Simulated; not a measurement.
# LiHfSe2: where the electrons are

For LiHfSe2 at its listed geometry, this session asks how the density differs from that of free atoms, which states sit where, how expansion changes the bonding charge and how the density follows a moved atom.

Computed with an electronic-structure code (DFT PBE, scalar-relativistic, plane waves, PAW, unless a step's input says otherwise).

**1. The starting structure**

It takes space group P-3m1 (No. 164, trigonal). Conventional cell: a = 3.706 Å, b = 3.706 Å, c = 6.600 Å, α = 90.00°, β = 90.00°, γ = 120.00°. Li (site symmetry -3m) is surrounded by 6 Se at 2.71 Å. Hf (site symmetry -3m) is surrounded by 6 Se at 2.70 Å. Se (site symmetry 3m) has 3 Hf at 2.70 Å and 3 Li at 2.71 Å as nearest neighbours.

Coordinates:

```cif
data_structure
_symmetry_space_group_name_H-M 'P-3m1'
_symmetry_Int_Tables_number 164
_cell_length_a 3.7060
_cell_length_b 3.7060
_cell_length_c 6.5996
_cell_angle_alpha 90.000
_cell_angle_beta 90.000
_cell_angle_gamma 120.000
_cell_volume 78.50
loop_
_atom_site_label
_atom_site_type_symbol
_atom_site_symmetry_multiplicity
_atom_site_Wyckoff_symbol
_atom_site_fract_x
_atom_site_fract_y
_atom_site_fract_z
_atom_site_occupancy
Li1 Li 1 b 0.00000 0.00000 0.50000 1
Hf1 Hf 1 a 0.00000 0.00000 0.00000 1
Se1 Se 2 d 0.33333 0.66667 0.24830 1
```

The structure comes from the Materials Project (structure only).

**2. The base run**

File input.yaml:

```yaml
crystal:
  lattice:
    - [3.7059775173, 0.0, 0.0]
    - [-1.8529887587, 3.2094706758, 0.0]
    - [0.0, 0.0, 6.5995639705]
  atoms:
    - { symbol: Li, position: [0.0, 0.0, 0.5] }
    - { symbol: Hf, position: [0.0, 0.0, 0.0] }
    - { symbol: Se, position: [0.33333333, 0.66666667, 0.24830339] }
    - { symbol: Se, position: [0.66666667, 0.33333333, 0.75169661] }
basis:
  ecutwfc: 420
  fft_grid_basis: typed
kpoints:
  mp_grid: { grid: [9, 9, 4] }
hamiltonian:
  xc: pbe
  pseudopotentials: { kind: paw }
scf:
  occupations: { method: gaussian, width: 0.05 }
output:
  forces: true
  stress: true
  eigenvalues: true
  bader: true
  write_density: true
  volumetric_format: npy
  elf: true
```

The run is started by

```
$ dft run input.yaml --threads 1 --pin off --max-ram 2560MiB --backend cpu --events-out ev --progress --plain --runs-dir out
```

Log, cut to the lines that bear on the results:

```text
Warning: RAYON_NUM_THREADS=1 ignored (pool sized by the plan → 1); use --threads N
[...]
Pseudopotentials: kind: paw
Pseudopotential: Li, paw, valence charge 3, recommended cutoff 420 eV (normal), Li.paw
Pseudopotential: Hf, paw, valence charge 26, recommended cutoff 420 eV (normal), Hf.paw
Pseudopotential: Se, paw, valence charge 16, recommended cutoff 420 eV (normal), Se.paw
Functional definition: PBE
[...]
Crystal: 4 atoms, lattice volume = 78.497 Å³
Basis set: ecut = 420 eV, 1535 PW (Γ), exchange–correlation on 50×50×90 points (8 copies of the dense FFT grid, shifted against one another)
Bands: 37, of which v1, the nominal top of the filled ones, is band 31 counted from 1 (30 counted from 0)
Symmetry: 12 space group operations
Space group: P-3m1 (ITA 164), of the structure as read, at distance tolerance 4.3e-5 Å
k-points: 43 of 324
[...]
SCF iter   1: F=—  HF=-26869.365669 eV  |F-HF|=—  |Δ(HF+E_count)|=         —  Δρ=1.20e-3  dr2=1.38e-3  ethr=1.77e-3  ⟨swp⟩=5.8  Hψ=5399  notcnv=0  defer=1
[...]
SCF iter   6: F=-26869.366633 eV  HF=-26869.366633 eV  |F-HF|=1.44e-8  |Δ(HF+E_count)|=   8.08e-8  Δρ=6.20e-6  dr2=1.89e-8  ethr=1.64e-10  ⟨swp⟩=7.3  Hψ=6387  notcnv=0
[...]
SCF converged after 6 iterations
Free energy (F): -26869.366633 eV
[...]
E sigma→0 (E₀):  -26869.365913 eV
Entropy (-TS):   -0.001440 eV (-0.360 meV/atom)
Fermi energy:    12.529424 eV
[...]
--- Forces (eV/Å), atoms counted from 1 ---
  atom   1  Li    -0.00000000     0.00000000     0.00000000
  atom   2  Hf     0.00000000    -0.00000000     0.00000000
  atom   3  Se     0.00000000    -0.00000000     0.23686460
  atom   4  Se    -0.00000000     0.00000000    -0.23686460
[...]
--- Stress (GPa, compression-positive) ---
        1.384259      -0.000000       0.000000
       -0.000000       1.384259      -0.000000
        0.000000      -0.000000       2.215072
  P = ⅓ Tr σ = 1.6612 GPa (16.612 kbar)
--- Band table (eV; the first three rows and the last of 43) ---
[...]
--- Bader charges: 4 sites ---
  site symbol  charge [e]  shift [e]
     0     Li      0.8756     0.0006
     1     Hf      1.7221     0.0009
     2     Se     -1.2988     0.0002
     3     Se     -1.2988     0.0002
  estimated error of the sums over rays = 1.0e-3 e
```

It took 52 s on 1 thread of Arm Neoverse N1, shared host; peak memory 0.41 GiB.

**3. Density, ELF and deformation density**

Density in a lattice plane of the grid's cell (edges 3.71 and 6.60 Å, at 0.000 of the third edge), which holds Li and Hf.

Ten even steps from ' ' (0.04 e/Å³) to '@' (35.44 e/Å³):
```
**==..                  ..==
....                      ..
                            
                            
                            
                            
                            
                            
..                          
::..                      ..
..                          
                            
                            
                            
                            
                            
                            
....                      ..
**==..                  ..==
@@##--                  --##
```
Columns run along the first of these edges and rows up along the second, over one cell in 14 and 20 even steps from the bottom left corner. Atoms in the plane (fractional): Li at (0.00, 0.50), Hf at (0.00, 0.00).

ELF in the same plane.

Ten even steps from ' ' (0.01) to '@' (0.98):
```
%%%%##==....::--::....==##%%
##**==::..--==++==--..::==**
::::....--++******++--....::
  ....--++**######**++--....
....::==**##########**==::..
....::==****######****==::..
    ..--++**********++--..  
..      ::==++++++==::      
@@##..    ..........    ..##
##@@==                  ==@@
@@##..    ..........    ..##
..      ::==++++++==::      
    ..--++**********++--..  
....::==****######****==::..
....::==**##########**==::..
  ....--++**######**++--....
::::....--++******++--....::
##**==::..--==++==--..::==**
%%%%##==....::--::....==##%%
##%%%%++..  ..::..  ..++%%%%
```
Columns run along the first of these edges and rows up along the second, over one cell in 14 and 20 even steps from the bottom left corner. Atoms in the plane (fractional): Li at (0.00, 0.50), Hf at (0.00, 0.00).

Both are smooth fields of the valence electrons: close to the nuclei they are not physical.

Outside the cores ELF peaks at 0.84 beside Se, off the lines to its neighbours, 0.9 Å from Se; 0.83 on the Se–Li line, 0.9 Å from Se.

The reference for the deformation density is the superposition of neutral spherical atoms (taken from a run stopped after its first cycle, not shown).

Deformation density: the crystal less neutral atoms. These are valence pseudo-densities (PAW): inside the atomic spheres they are not the true ones.

Deformation density in a lattice plane of the grid's cell (edges 3.71 and 6.60 Å, at 0.000 of the third edge), which holds Li and Hf.

Ten even steps from '0' (-325.93 × 10⁻³ e/Å³) to '9' (29.06 × 10⁻³ e/Å³):
```
68988899988898
88889999999888
78899999999988
88999999999998
89999998999999
99999998999999
99999999999999
99999999999999
88988888888898
78888888888888
88988888888898
99999999999999
99999999999999
99999998999999
89999998999999
88999999999998
78899999999988
88889999999888
68988899988898
05987889887895
```
Columns run along the first of these edges and rows up along the second, over one cell in 14 and 20 even steps from the bottom left corner. Atoms in the plane (fractional): Li at (0.00, 0.50), Hf at (0.00, 0.00).

*Describe the bonding charge.*

Hf–Se (2.70 Å): Δρ is +0.06 e/Å³ at the midpoint. Li–Se (2.71 Å): Δρ is +0.02 e/Å³ at the midpoint, so little bond charge builds up halfway. Outside the cores the largest gain is 0.08 e/Å³, 1.0 Å from a Se nucleus, and the largest loss 0.06 e/Å³, at the edge of the Hf core regions. The rearranged charge, half the integral of |Δρ|, is about 0.17 e an atom. Bader charges: Li +0.88, Hf +1.72 and Se −1.30 e.

*Metal or insulator at this level?*

It is a metal at this level of theory.

**4. Densities by energy window**

The windows are set from the levels of the base run, in eV from its Fermi level.

input.yaml: that of step 2 with these lines changed.

```diff
@@ -20,9 +20,27 @@
   occupations: { method: gaussian, width: 0.05 }
+  n_extra_bands: 6
 output:
   forces: true
-  stress: true
+  stress: false
   eigenvalues: true
-  bader: true
-  write_density: true
+  bader: false
+  write_density: false
   volumetric_format: npy
-  elf: true
+  band_densities:
+    - { e_range: [-0.25, 0.25] }
+    - { e_range: [-1.2, 0.0] }
+    - { e_range: [0.0, 1.2] }
+    - { e_range: [-6.83, -1.46] }
+    - { e_range: [-13.13, -12.9] }
+    - { e_range: [-14.97, -13.55] }
+  dos:
+    e_range: [-30, 8]
+    de: 0.02
+    method: { smearing: { sigma: 0.03, scheme: gaussian } }
+    projected: { site_lists: { Hf: [Hf], Li: [Li], Se: [Se] } }
+checkpoint:
+  read: start.run
+  write: ck
+  compress: false
+  write_wavefunctions: false
+  write_every: 100000
```

The run is started by

```
$ dft run input.yaml --threads 1 --pin off --max-ram 2560MiB --backend cpu --events-out ev --progress --plain --runs-dir out
```

Log, cut to the lines that bear on the results:

```text
Warning: RAYON_NUM_THREADS=1 ignored (pool sized by the plan → 1); use --threads N
scf.n_extra_bands = 6 over 31 filled bands (N_el = 61.0): the run solves 37 bands
[...]
[... 5 set-up lines as earlier in the session ...]
[...]
Crystal: 4 atoms, lattice volume = 78.497 Å³
Basis set: ecut = 420 eV, 1535 PW (Γ), exchange–correlation on 50×50×90 points (8 copies of the dense FFT grid, shifted against one another)
Bands: 37, of which v1, the nominal top of the filled ones, is band 31 counted from 1 (30 counted from 0)
[... 2 set-up lines as earlier in the session ...]
[...]
Entropy (-TS):   -0.001440 eV (-0.360 meV/atom)
Fermi energy:    12.529425 eV
[...]
--- Forces (eV/Å), atoms counted from 1 ---
  atom   1  Li     0.00000000     0.00000000     0.00000000
  atom   2  Hf    -0.00000000     0.00000000     0.00000000
  atom   3  Se     0.00000000    -0.00000000     0.23703449
  atom   4  Se    -0.00000000     0.00000000    -0.23703449
[...]
--- Band table (eV; the first three rows and the last of 43) ---
[...]
--- Band densities, each state counted as filled ---
  window                                       electrons  max residual (eV)  cut levels
  e_range: [-0.25, 0.25]                        0.709877             2.7e-4           0
  e_range: [-1.2, 0]                            0.962963             1.2e-6           0
  e_range: [0, 1.2]                             1.913580             3.1e-4           0
  e_range: [-6.83, -1.46]                      12.000000             1.9e-6           0
  e_range: [-13.13, -12.9]                     14.000000             2.1e-6           0
  e_range: [-14.97, -13.55]                     4.000000             1.0e-6           0
```

Wall time 12 s (1 thread of Arm Neoverse N1, shared host); peak memory 0.4 GiB.

```
window (eV from the Fermi level)                                        what it holds  electrons a cell          main Löwdin character
               −15.0 to −13.6 eV  a separate group of bands (semicore or deep states)              4.00                   Se 4s (75 %)
             −13.13 to −12.90 eV  a separate group of bands (semicore or deep states)             14.00              Hf 4f (over 95 %)
                 −6.8 to −1.5 eV                            a separate group of bands             12.00  Se 4p (75 %) and Hf 5d (15 %)
                  −1.2 to 0.0 eV         the filled states just under the Fermi level              0.96  Hf 5d (80 %) and Se 4p (15 %)
               −0.25 to +0.25 eV                        the states at the Fermi level              0.71  Hf 5d (80 %) and Se 4p (20 %)
                  0.0 to +1.2 eV           the empty states just over the Fermi level              1.91  Hf 5d (80 %) and Se 4p (15 %)
```

Density of the states at the Fermi level, scaled to one electron a cell, in a lattice plane of the grid's cell (edges 3.71 and 6.60 Å, at 0.000 of the third edge), which holds Li and Hf.

Ten even steps from ' ' (1.72 × 10⁻³ per Å³) to '@' (120.92 × 10⁻³ per Å³):
```
==--====::..........::====--
@@##==::....      ....::==##
##**--::..          ..::--**
----::..              ..::--
......                  ....
                            
                            
                            
                            
                            
                            
                            
                            
                            
......                  ....
----::..              ..::--
##**--::..          ..::--**
@@##==::....      ....::==##
==--====::..........::====--
====****--::......::--****==
```
Columns run along the first of these edges and rows up along the second, over one cell in 14 and 20 even steps from the bottom left corner. Atoms in the plane (fractional): Li at (0.00, 0.50), Hf at (0.00, 0.00).

Projected on a minimal set of atomic orbitals (Löwdin), they are Hf 5d (80 %) and Se 4p (20 %). In space (atomic cells sized by Bader volumes) the density divides as Se about 55 %, Hf about 45 % and Li little. The two measures cut space differently, so they differ for states that reach between the atoms. 

[end of part 1 of 2]
